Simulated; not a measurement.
# YSi2Ir2: structure and electronic properties

This session takes YSi2Ir2 and sets out to find the equilibrium cell and compute bands, density of states and charges.

The COD entry's cell or inner coordinates are ideal or old and differ from later refinements, so a difference from it is no clean test against experiment.

Method: DFT LDA, scalar-relativistic, plane waves, PAW.

**Experimental background.**

From “Superconductivity in the YIr2Si2 and LaIr2Si2 Polymorphs”, 2012, arxiv:1205.6667, for a powder of YSi2Ir2 at 300 K: lattice constant a 4.0483 ± 0.0002 Å.

The runs below are set against these values where they give the same quantity.

## (1) Starting point

It takes space group I4/mmm (No. 139, tetragonal). Conventional cell: a = 4.050 Å, b = 4.050 Å, c = 9.905 Å, α = 90.00°, β = 90.00°, γ = 90.00°. Y (site symmetry 4/mmm) has 8 Si at 3.12 Å and 8 Ir at 3.20 Å in its first shell of neighbours. Si (site symmetry 4mm) is surrounded by 4 Ir at 2.37 Å and 1 Si at 2.48 Å and 4 Y at 3.12 Å. Ir (site symmetry -4m2) is surrounded by 4 Si at 2.37 Å.

Coordinates:

```cif
data_structure
_symmetry_space_group_name_H-M 'P 1'
_symmetry_Int_Tables_number 1
_cell_length_a 5.7209
_cell_length_b 5.7209
_cell_length_c 5.7209
_cell_angle_alpha 138.540
_cell_angle_beta 138.540
_cell_angle_gamma 60.077
_cell_volume 81.23
loop_
_atom_site_label
_atom_site_type_symbol
_atom_site_fract_x
_atom_site_fract_y
_atom_site_fract_z
_atom_site_occupancy
Y1 Y 0.00000 0.00000 0.00000 1
Si1 Si 0.37500 0.37500 0.00000 1
Si2 Si 0.62500 0.62500 0.00000 1
Ir1 Ir 0.75000 0.25000 0.50000 1
Ir2 Ir 0.25000 0.75000 0.50000 1
```

The structure comes from the Crystallography Open Database.

## (2) Probe: one point at the start

Contents of input.yaml:

```yaml
crystal:
  lattice:
    - [-2.025, 2.025, 4.9525]
    - [2.025, -2.025, 4.9525]
    - [2.025, 2.025, -4.9525]
  atoms:
    - { symbol: "Y", position: [0.0, 0.0, 0.0] }
    - { symbol: Si, position: [0.375, 0.375, 0.0] }
    - { symbol: Si, position: [0.625, 0.625, 0.0] }
    - { symbol: Ir, position: [0.75, 0.25, 0.5] }
    - { symbol: Ir, position: [0.25, 0.75, 0.5] }
basis:
  ecutwfc: 420
kpoints:
  mp_grid: { grid: [6, 6, 6] }
hamiltonian:
  xc: lda
scf:
  occupations: { method: gaussian, width: 0.1 }
output:
  forces: true
  stress: true
  eigenvalues: true
```

The run is started by

```console
dft run input.yaml --threads 2 --pin off --max-ram 5120MiB --backend cpu --events-out ev --progress --plain --runs-dir out
```

Output (excerpt; [...] marks lines left out):

```text
[...]
SCF converged after 6 iterations
Free energy (F): -28295.308494 eV
[...]
E sigma→0 (E₀):  -28295.304443 eV
Entropy (-TS):   -0.008102 eV (-1.620 meV/atom)
Fermi energy:    16.391626 eV
[...]
--- Forces (eV/Å), atoms counted from 1 ---
  atom   1  Y     -0.00000000     0.00000000     0.00000000
  atom   2  Si     0.00000000    -0.00000000     0.63456255
  atom   3  Si    -0.00000000    -0.00000000    -0.63456255
  atom   4  Ir     0.00000000    -0.00000000    -0.00000000
  atom   5  Ir    -0.00000000    -0.00000000     0.00000000
[...]
--- Stress (GPa, compression-positive) ---
       -3.915875       0.000000       0.000000
        0.000000      -3.915875       0.000000
        0.000000      -0.000000      -2.916849
  P = ⅓ Tr σ = -3.5829 GPa (-35.829 kbar)
--- Band table (eV; the first three rows and the last of 30) ---
[...]
```

It took 4.2 s on 2 threads of Intel Xeon at 2.50GHz (Skylake/Cascade Lake), shared host; peak memory 0.41 GiB.

The probe gives pressure -3.6 GPa, largest force 0.63 eV/Å, gap on this mesh none (metal). With stress or forces this large, a rough relaxation on a coarse mesh goes ahead of the careful one.

## (3) Rough relaxation on the coarse mesh

Changes to input.yaml since step 2:

```diff
@@ -14,3 +14,3 @@
 kpoints:
-  mp_grid: { grid: [6, 6, 6] }
+  mp_grid: { grid: [8, 8, 8] }
 hamiltonian:
@@ -23 +23,6 @@
   eigenvalues: true
+relax:
+  adjacent_minimum: "off"
+  f_tol: 0.05
+  max_steps: 80
+  cell: { stress_tol: 0.5 }
```

The run is started by

```console
dft run input.yaml --threads 2 --pin off --max-ram 5120MiB --backend cpu --events-out ev --progress --plain --runs-dir out
```

Output:

```text
Warning: RAYON_NUM_THREADS=2 ignored (pool sized by the plan → 2); use --threads N
Engine: dft, x86_64-unknown-linux-gnu
Pseudopotentials: kind: paw
Pseudopotential: Y, paw, valence charge 11, recommended cutoff 420 eV (normal), Y.paw
Pseudopotential: Si, paw, valence charge 4, recommended cutoff 420 eV (normal), Si.paw
Pseudopotential: Ir, paw, valence charge 17, recommended cutoff 420 eV (normal), Ir.paw
Functional definition: SPW92
  exchange = slater_x
  correlation = pw_c
Crystal: 5 atoms, lattice volume = 81.233 Å³
Basis set: ecut = 420 eV, 1621 PW (Γ)
Bands: 32, of which v1, the nominal top of the filled ones, is band 27 counted from 1 (26 counted from 0)
Symmetry: 16 space group operations
Space group: I4/mmm (ITA 139), of the structure as read, at distance tolerance 4.3e-5 Å
k-points: 59 of 512
Non-local potential: Y, projectors of the file, l = 0: 3, l = 1: 2, l = 2: 2, l = 3: 1
Non-local potential: Si, projectors of the file, l = 0: 2, l = 1: 2, l = 2: 2
Non-local potential: Ir, projectors of the file, l = 0: 3, l = 1: 2, l = 2: 2, l = 3: 1
PAW form: soft (Blöchl's): semilocal exchange-correlation on the pseudo side does not see the compensation charge
PAW frozen core: Y, regenerated for the run's functional, and the local potential with it (the file was generated under x = pbe(κ = 0.804, μ = 0.2195149727645171), c = pbe(β = 0.06672455060314922))
PAW frozen core: Si, regenerated for the run's functional, and the local potential with it (the file was generated under x = pbe(κ = 0.804, μ = 0.2195149727645171), c = pbe(β = 0.06672455060314922))
PAW frozen core: Ir, regenerated for the run's functional, and the local potential with it (the file was generated under x = pbe(κ = 0.804, μ = 0.2195149727645171), c = pbe(β = 0.06672455060314922))
PAW one-centre angular grid: Y, 590 points (default); XC on 64 Gauss nodes
PAW one-centre angular grid: Si, 110 points (default); XC on 64 Gauss nodes
PAW one-centre angular grid: Ir, 590 points (default); XC on 64 Gauss nodes
Initial density: superposition of atomic densities (neutral atoms: chi_scale 0, normalization atom), corrected by the library's trained network
Initial wavefunctions: pseudopotential atomic-orbital guess
Functional: x = slater, c = lda
SCF iter   1: F=—  HF=-28295.296606 eV  |F-HF|=—  |Δ(HF+E_count)|=         —  Δρ=5.73e-3  dr2=1.62e-2  ethr=1.77e-3  ⟨swp⟩=5.4  Hψ=7494  notcnv=0
preconditioner: auto → Kerker (q_TF=auto, 2.541 Å⁻¹)  [metal: Δε(μ)=0.069 eV  Ē_g=10.013 eV  σ=0.100 eV  W_gap=0.37  n_scr=32 (ndim 8)  ℏωp=24.4 eV  f_vac=0.000  D(μ)=1.95/eV (n_scr^D=10)]
SCF iter   2: F=—  HF=-28295.295329 eV  |F-HF|=—  |Δ(HF+E_count)|=   1.28e-3  Δρ=3.08e-3  dr2=3.97e-3  ethr=3.06e-5  ⟨swp⟩=2.0  Hψ=2522  notcnv=0
SCF iter   3: F=—  HF=-28295.294784 eV  |F-HF|=—  |Δ(HF+E_count)|=   5.46e-4  Δρ=4.70e-4  dr2=1.58e-4  ethr=7.49e-6  ⟨swp⟩=2.8  Hψ=2905  notcnv=0
SCF iter   4: F=—  HF=-28295.294752 eV  |F-HF|=—  |Δ(HF+E_count)|=   3.14e-5  Δρ=9.25e-5  dr2=1.11e-5  ethr=2.98e-7  ⟨swp⟩=2.3  Hψ=2687  notcnv=0
SCF iter   5: F=—  HF=-28295.294754 eV  |F-HF|=—  |Δ(HF+E_count)|=   1.30e-6  Δρ=1.82e-5  dr2=8.38e-7  ethr=2.09e-8  ⟨swp⟩=2.3  Hψ=2525  notcnv=0
SCF iter   6: F=-28295.294754 eV  HF=-28295.294754 eV  |F-HF|=2.41e-8  |Δ(HF+E_count)|=   1.91e-7  Δρ=3.93e-6  dr2=3.18e-8  ethr=1.89e-10  ⟨swp⟩=7.4  Hψ=7644  notcnv=0
SCF 1 converged in 6 iterations: F = -28295.294754 eV  dr2 = 3.18e-8
relax step   1: F+E_penalty+E_count = -28295.29475351 eV  Δ(F+E_penalty+E_count) = +0.000e0 eV  max|allowed force component| = 6.609e-1 eV/Å  Δτ_max = 0.0000 Å  P = -3.482 GPa  Ω = 81.233 Å³  (6 SCF iters, dr2 threshold 1.00e-7 eV, accepted)
Crystal: 5 atoms, lattice volume = 78.232 Å³
Basis set: ecut = 420 eV, 1533 PW (Γ)
Initial density: handed on by an earlier stage of this run
Initial wavefunctions: those handed on with the density
iter 1 solved again at ethr=1.00e-4 eV; its pass at ethr=3.10e-3 eV (dr2=5.30e-2 eV) is discarded
SCF iter   1: F=—  HF=-28295.325729 eV  |F-HF|=—  |Δ(HF+E_count)|=         —  Δρ=5.94e-3  dr2=5.33e-2  ethr=1.00e-4  ⟨swp⟩=1.0  Hψ=9289  notcnv=0
preconditioner: auto → Kerker (q_TF=auto, 2.557 Å⁻¹)  [metal: Δε(μ)=0.005 eV  Ē_g=10.116 eV  σ=0.100 eV  W_gap=0.03  n_scr=24 (ndim 8)  ℏωp=24.8 eV  f_vac=0.000  D(μ)=2.24/eV (n_scr^D=14)]
SCF iter   2: F=—  HF=-28295.317997 eV  |F-HF|=—  |Δ(HF+E_count)|=   7.73e-3  Δρ=3.00e-3  dr2=1.63e-2  ethr=1.00e-4  ⟨swp⟩=1.0  Hψ=1888  notcnv=0
SCF iter   3: F=—  HF=-28295.314772 eV  |F-HF|=—  |Δ(HF+E_count)|=   3.22e-3  Δρ=5.33e-4  dr2=5.88e-4  ethr=3.07e-5  ⟨swp⟩=2.0  Hψ=2391  notcnv=0
SCF iter   4: F=—  HF=-28295.314615 eV  |F-HF|=—  |Δ(HF+E_count)|=   1.57e-4  Δρ=1.20e-4  dr2=3.22e-5  ethr=1.11e-6  ⟨swp⟩=2.0  Hψ=2646  notcnv=0
SCF iter   5: F=—  HF=-28295.314612 eV  |F-HF|=—  |Δ(HF+E_count)|=   2.55e-6  Δρ=3.35e-5  dr2=1.28e-6  ethr=6.07e-8  ⟨swp⟩=2.0  Hψ=2579  notcnv=0
SCF iter   6: F=-28295.314612 eV  HF=-28295.314612 eV  |F-HF|=4.86e-8  |Δ(HF+E_count)|=   3.93e-7  Δρ=8.32e-6  dr2=7.19e-8  ethr=9.43e-10  ⟨swp⟩=5.8  Hψ=7591  notcnv=0
SCF 2 converged in 6 iterations: F = -28295.314612 eV  dr2 = 7.19e-8
relax step   2: F+E_penalty+E_count = -28295.31461194 eV  Δ(F+E_penalty+E_count) = -1.986e-2 eV  max|allowed force component| = 6.615e-2 eV/Å  Δτ_max = 0.0474 Å  P = +2.866 GPa  Ω = 78.232 Å³  energy of the carried Pulay correction = +7.059e-4 eV  (6 SCF iters, dr2 threshold 5.00e-7 eV, accepted)
Crystal: 5 atoms, lattice volume = 79.177 Å³
iter 1 solved again at ethr=7.82e-6 eV; its pass at ethr=3.10e-3 eV (dr2=4.14e-3 eV) is discarded
SCF iter   1: F=—  HF=-28295.345656 eV  |F-HF|=—  |Δ(HF+E_count)|=         —  Δρ=2.47e-3  dr2=5.09e-3  ethr=7.82e-6  ⟨swp⟩=2.1  Hψ=9600  notcnv=0
preconditioner: auto → Kerker (q_TF=auto, 2.552 Å⁻¹)  [metal: Δε(μ)=0.035 eV  Ē_g=10.100 eV  σ=0.100 eV  W_gap=0.19  n_scr=22 (ndim 8)  ℏωp=24.7 eV  f_vac=0.000  D(μ)=2.20/eV (n_scr^D=14)]
SCF iter   2: F=—  HF=-28295.344631 eV  |F-HF|=—  |Δ(HF+E_count)|=   1.02e-3  Δρ=1.25e-3  dr2=1.50e-3  ethr=7.82e-6  ⟨swp⟩=1.1  Hψ=1894  notcnv=0
SCF iter   3: F=—  HF=-28295.344210 eV  |F-HF|=—  |Δ(HF+E_count)|=   4.21e-4  Δρ=1.89e-4  dr2=5.21e-5  ethr=2.83e-6  ⟨swp⟩=2.3  Hψ=2622  notcnv=0
SCF iter   4: F=—  HF=-28295.344193 eV  |F-HF|=—  |Δ(HF+E_count)|=   1.65e-5  Δρ=4.03e-5  dr2=3.61e-6  ethr=9.82e-8  ⟨swp⟩=2.5  Hψ=2713  notcnv=0
iter 5 did not close the SCF: its close was put off for the readings that it lacked (scf_convergence_deferred on its scf_iter line)
SCF iter   5: F=-28295.344192 eV  HF=-28295.344193 eV  |F-HF|=1.50e-7  |Δ(HF+E_count)|=   9.14e-7  Δρ=1.03e-5  dr2=1.99e-7  ethr=6.81e-9  ⟨swp⟩=2.2  Hψ=2698  notcnv=0
SCF iter   6: F=-28295.344192 eV  HF=-28295.344192 eV  |F-HF|=3.19e-9  |Δ(HF+E_count)|=   5.76e-8  Δρ=2.10e-6  dr2=5.80e-9  ethr=3.76e-10  ⟨swp⟩=2.5  Hψ=6638  notcnv=0
SCF 3 converged in 6 iterations: F = -28295.344192 eV  dr2 = 5.80e-9
relax step   3: F+E_penalty+E_count = -28295.34419246 eV  Δ(F+E_penalty+E_count) = -2.958e-2 eV  max|allowed force component| = 1.204e-1 eV/Å  Δτ_max = 0.0129 Å  P = +0.371 GPa  Ω = 79.177 Å³  energy of the carried Pulay correction = +4.808e-4 eV  (6 SCF iters, dr2 threshold 5.00e-7 eV, accepted)
Crystal: 5 atoms, lattice volume = 79.203 Å³
iter 1 solved again at ethr=4.62e-8 eV; its pass at ethr=3.10e-3 eV (dr2=2.45e-5 eV) is discarded
SCF iter   1: F=—  HF=-28295.344694 eV  |F-HF|=—  |Δ(HF+E_count)|=         —  Δρ=1.73e-4  dr2=2.67e-5  ethr=4.62e-8  ⟨swp⟩=2.6  Hψ=7945  notcnv=0
preconditioner: auto → Kerker (q_TF=auto, 2.552 Å⁻¹)  [metal: Δε(μ)=0.024 eV  Ē_g=10.087 eV  σ=0.100 eV  W_gap=0.13  n_scr=22 (ndim 8)  ℏωp=24.7 eV  f_vac=0.000  D(μ)=2.25/eV (n_scr^D=14)]
SCF iter   2: F=—  HF=-28295.344688 eV  |F-HF|=—  |Δ(HF+E_count)|=   5.71e-6  Δρ=9.72e-5  dr2=9.89e-6  ethr=4.62e-8  ⟨swp⟩=1.1  Hψ=1891  notcnv=0
iter 3 did not close the SCF: its close was put off for the readings that it lacked (scf_convergence_deferred on its scf_iter line)
SCF iter   3: F=-28295.344685 eV  HF=-28295.344685 eV  |F-HF|=1.66e-7  |Δ(HF+E_count)|=   3.41e-6  Δρ=1.18e-5  dr2=2.24e-7  ethr=1.87e-8  ⟨swp⟩=2.0  Hψ=2684  notcnv=0
iter 4 did not close the SCF: its close was put off for the readings that it lacked (scf_convergence_deferred on its scf_iter line)
SCF iter   4: F=-28295.344685 eV  HF=-28295.344685 eV  |F-HF|=3.26e-9  |Δ(HF+E_count)|=   6.32e-8  Δρ=3.29e-6  dr2=6.49e-9  ethr=4.23e-10  ⟨swp⟩=2.0  Hψ=2719  notcnv=0
iter 5 did not close the SCF: its close was put off for the readings that it lacked (scf_convergence_deferred on its scf_iter line)
SCF iter   5: F=-28295.344685 eV  HF=-28295.344685 eV  |F-HF|=5.46e-10  |Δ(HF+E_count)|=   1.66e-9  Δρ=6.14e-7  dr2=6.90e-10  ethr=1.22e-11  ⟨swp⟩=2.0  Hψ=2733  notcnv=0
SCF iter   6: F=-28295.344685 eV  HF=-28295.344685 eV  |F-HF|=5.09e-11  |Δ(HF+E_count)|=  9.46e-11  Δρ=1.42e-7  dr2=4.44e-11  ethr=1.30e-12  ⟨swp⟩=1.0  Hψ=4439  notcnv=0
SCF 4 converged in 6 iterations: F = -28295.344685 eV  dr2 = 4.44e-11
relax step   4: F+E_penalty+E_count = -28295.34468471 eV  Δ(F+E_penalty+E_count) = -4.922e-4 eV  max|allowed force component| = 4.779e-2 eV/Å  Δτ_max = 0.0027 Å  P = +0.192 GPa  Ω = 79.203 Å³  energy of the carried Pulay correction = +4.746e-4 eV  (6 SCF iters, dr2 threshold 5.00e-7 eV, accepted)
Initial wavefunctions: pseudopotential atomic-orbital guess (no wavefunctions were taken with the density)
iter 1 solved again at ethr=1.12e-7 eV; its pass at ethr=3.10e-3 eV (dr2=5.96e-5 eV) is discarded
SCF iter   1: F=—  HF=-28295.344222 eV  |F-HF|=—  |Δ(HF+E_count)|=         —  Δρ=3.95e-5  dr2=1.91e-7  ethr=1.12e-7  ⟨swp⟩=3.0  Hψ=12443  notcnv=0
preconditioner: auto → Kerker (q_TF=auto, 2.552 Å⁻¹)  [metal: Δε(μ)=0.025 eV  Ē_g=10.088 eV  σ=0.100 eV  W_gap=0.14  n_scr=22 (ndim 8)  ℏωp=24.7 eV  f_vac=0.000  D(μ)=2.25/eV (n_scr^D=14)]
SCF iter   2: F=—  HF=-28295.344220 eV  |F-HF|=—  |Δ(HF+E_count)|=   1.96e-6  Δρ=2.03e-5  dr2=4.68e-8  ethr=3.60e-10  ⟨swp⟩=2.1  Hψ=2955  notcnv=0
iter 3 did not close the SCF: its close was put off for the readings that it lacked (scf_convergence_deferred on its scf_iter line)
SCF iter   3: F=-28295.344220 eV  HF=-28295.344220 eV  |F-HF|=6.18e-11  |Δ(HF+E_count)|=   2.91e-9  Δρ=1.07e-6  dr2=2.55e-10  ethr=8.84e-11  ⟨swp⟩=3.0  Hψ=3417  notcnv=0
iter 4 did not close the SCF: its close was put off for the readings that it lacked (scf_convergence_deferred on its scf_iter line)
SCF iter   4: F=-28295.344220 eV  HF=-28295.344220 eV  |F-HF|=7.28e-12  |Δ(HF+E_count)|=  5.09e-11  Δρ=1.09e-7  dr2=1.32e-11  ethr=1.00e-12  ⟨swp⟩=1.1  Hψ=1893  notcnv=0
iter 5 did not close the SCF: its close was put off for the readings that it lacked (scf_convergence_deferred on its scf_iter line)
SCF iter   5: F=-28295.344220 eV  HF=-28295.344220 eV  |F-HF|=1.09e-11  |Δ(HF+E_count)|=    0.00e0  Δρ=2.70e-8  dr2=2.34e-12  ethr=1.00e-12  ⟨swp⟩=1.0  Hψ=1888  notcnv=0
iter 6 did not close the SCF: its close was put off for the readings that it lacked (scf_convergence_deferred on its scf_iter line)
SCF iter   6: F=-28295.344220 eV  HF=-28295.344220 eV  |F-HF|=7.28e-12  |Δ(HF+E_count)|=  3.64e-12  Δρ=7.27e-9  dr2=1.09e-13  ethr=1.00e-12  ⟨swp⟩=1.0  Hψ=1888  notcnv=0
SCF iter   7: F=-28295.344220 eV  HF=-28295.344220 eV  |F-HF|=3.64e-12  |Δ(HF+E_count)|=  1.09e-11  Δρ=2.06e-9  dr2=5.92e-15  ethr=1.00e-12  ⟨swp⟩=1.0  Hψ=4012  notcnv=0
SCF 5 converged in 7 iterations: F = -28295.344220 eV  dr2 = 5.92e-15
relax step   5: F+E_penalty+E_count = -28295.34421973 eV  Δ(F+E_penalty+E_count) = +4.650e-4 eV  max|allowed force component| = 4.783e-2 eV/Å  Δτ_max = 0.0000 Å  P = +0.192 GPa  Ω = 79.203 Å³  stress off target by 1.96e-1 GPa  SCF on the basis re-selected at this cell (its energy is not comparable with the rows above)  (7 SCF iters)
basis re-selected at this cell: Δ(F+E_penalty+E_count) = +4.650e-4 eV, ΔP = -0.000 GPa vs the last step (what re-selecting the basis moved, of the pressure what is left beyond the Pulay correction that the steps carried, after the strain that the cell walked since its last selection, with what the two solves' SCF thresholds leave and, on support functions, any second-order correction that the steps lacked; it is no measure of the basis error at this ecutwfc). This SCF's stress stands 1.96e-1 GPa from its target on what of the cell is left free (relax.cell.stress_tol is 5.00e-1 GPa) and its largest allowed force component is 4.78e-2 eV/Å (relax.f_tol is 5.00e-2 eV/Å): within both
SCF converged after 7 iterations
Free energy (F): -28295.344220 eV
Harris-Foulkes:  -28295.344220 eV  (|F-HF|=3.64e-12)
Internal energy: -28295.332987 eV  (E = F + TS)
E sigma→0 (E₀):  -28295.338603 eV
Entropy (-TS):   -0.011233 eV (-2.247 meV/atom)
Fermi energy:    16.767641 eV
--- Per-component energies (eV) ---
  E_band       = -423.816451
  E_kinetic    = 1649.830640
  E_local      = -4304.620055  (includes V_loc(G=0)·N_el)
  E_nonlocal   = 265.705998
  E_hartree    = 1704.259800
  E_xc         = -822.233634
  E_vxc        = -903.099827  (∫ρ·V_xc dr)
  E_paw        = -21604.144546  (= ΣΔE_a)
  E_vpaw       = -540.152949  (= ΣTr[D̂ρ^β])
  E_aug_tail   = 0.000138  (compensation charges beyond the density's cutoff)
  E_ewald      = -5185.452779
  E_core_change = 1.321452  (= ΣΔE_core)
  E_smearing   = -0.011233  (= −TS)
  E_closure    = -0.000000  (closes the sum)
  Σ components = -28295.344220   (vs F -28295.344220, Δ=0.00e0)
--- Forces (eV/Å), atoms counted from 1 ---
  atom   1  Y     -0.00000000     0.00000000     0.00000000
  atom   2  Si     0.00000000    -0.00000000     0.04783322
  atom   3  Si     0.00000000     0.00000000    -0.04783322
  atom   4  Ir     0.00000000    -0.00000000     0.00000000
  atom   5  Ir     0.00000000     0.00000000     0.00000000
  max |Σ_I F_I| component: 6.94e-18 eV/Å
--- Stress (GPa, compression-positive) ---
        0.196363       0.000000       0.000000
        0.000000       0.196363       0.000000
        0.000000       0.000000       0.182455
  P = ⅓ Tr σ = 0.1917 GPa (1.917 kbar)
--- Band table (eV; the first three rows and the last of 59) ---
  k-point 0: bands = ["-75.7343", "-75.7098", "-32.7739", "-32.7739", "-32.5234", "-32.5234", "-32.4908", "-32.4339", "-25.4924", "-5.5971", "-5.5699", "-5.5699", "4.7318", "7.9894", "9.4134", "10.9877", "11.2639", "11.2639", "13.2385", "13.9523", "13.9523", "14.2637", "14.5726", "15.6134", "15.6134", "15.6776", "16.0767", "17.5331", "19.1538", "19.1538", "19.4082", "20.4009"]
  k-point 1: bands = ["-75.7325", "-75.7116", "-32.7787", "-32.7342", "-32.5655", "-32.5198", "-32.4865", "-32.4379", "-25.4905", "-5.5940", "-5.5925", "-5.5856", "5.0622", "8.1364", "9.6778", "10.8213", "11.3870", "11.4922", "12.6632", "13.1070", "14.2784", "14.5130", "14.5398", "15.0663", "15.2837", "15.5236", "15.9591", "17.5467", "17.7839", "19.7532", "20.0874", "20.9878"]
  k-point 2: bands = ["-75.7281", "-75.7159", "-32.7903", "-32.6663", "-32.6376", "-32.5112", "-32.4760", "-32.4477", "-25.4860", "-5.6395", "-5.6232", "-5.5867", "5.8793", "8.4600", "9.7029", "10.9873", "11.4245", "12.0106", "12.0831", "12.2256", "13.8229", "14.0515", "14.5707", "14.7613", "14.8069", "15.2993", "15.7725", "17.1209", "18.0279", "20.3507", "20.8765", "21.4086"]
  k-point 58: bands = ["-75.7343", "-75.7098", "-32.7739", "-32.7739", "-32.5234", "-32.5234", "-32.4915", "-32.4338", "-25.4903", "-5.6295", "-5.5661", "-5.5661", "5.8885", "6.3898", "9.7759", "11.0290", "11.1833", "11.1833", "12.2751", "13.0056", "13.5225", "13.5225", "15.7793", "16.2761", "16.2761", "16.3933", "17.5329", "18.6068", "18.9503", "20.4112", "20.4640", "20.4640"]
--- Relaxed structure (4 steps of the walk, 4 accepted, 1 SCFs on fresh bases) ---
  F+E_penalty+E_count = -28295.34421973 eV   max|allowed force component| = 4.783e-2 eV/Å   (the final SCF, on the basis selected at the relaxed cell)
  cell:  # Å, volume = 79.2029 Å³
    - [-2.005756966481474, 2.005756966481474, 4.921808480021718]
    - [2.005756966481474, -2.005756966481474, 4.921808480021718]
    - [2.005756966481474, 2.005756966481474, -4.921808480021718]
  atoms:
    - { symbol: Y, position: [-1.1383849160877603e-19, -1.1383849160877529e-19, 5.968005136311065e-34] }
    - { symbol: Si, position: [0.3787540764377474, 0.3787540764377474, -1.0239239089858367e-33] }
    - { symbol: Si, position: [0.6212459235622528, 0.6212459235622528, -1.69574147634713e-33] }
    - { symbol: Ir, position: [0.7499999999999999, 0.25000000000000006, 0.49999999999999994] }
    - { symbol: Ir, position: [0.25000000000000006, 0.7499999999999999, 0.49999999999999994] }
```

Wall time 39 s (2 threads of Intel Xeon at 2.50GHz (Skylake/Cascade Lake), shared host); peak memory 0.48 GiB.

The steps of the relaxation:

```
step  E - E(step 1) (eV/cell)  largest force component (eV/Å)  pressure (GPa)  volume (Å³)
   1                   0.0000                          0.6609           -3.48        81.23
   2                  -0.0199                          0.0661            2.87        78.23
   3                  -0.0494                          0.1204            0.37        79.18
   4                  -0.0499                          0.0478            0.19        79.20
   5                  -0.0495                          0.0478            0.19        79.20
```

Step 1 is the start. Step 5 repeats the geometry before it on a plane-wave basis chosen anew for that cell, so its energy need not be comparable with the rows above.

Lengths and angles in the start's conventional setting:

|  | before | after | change |
| --- | --- | --- | --- |
| a (Å) | 4.050 | 4.012 | -1.0 % |
| b (Å) | 4.050 | 4.012 | -1.0 % |
| c (Å) | 9.905 | 9.844 | -0.6 % |
| volume (Å³/atom) | 16.25 | 15.84 | -2.5 % |
| shortest distance (Å) | 2.374 | 2.373 | 0.0 % |
| space group (0.01 Å) | I4/mmm | I4/mmm | same |

Forces and stress were held to the start's 16 operations: a distortion of lower symmetry was not tested.

(Part 1 of 3 ends here.)
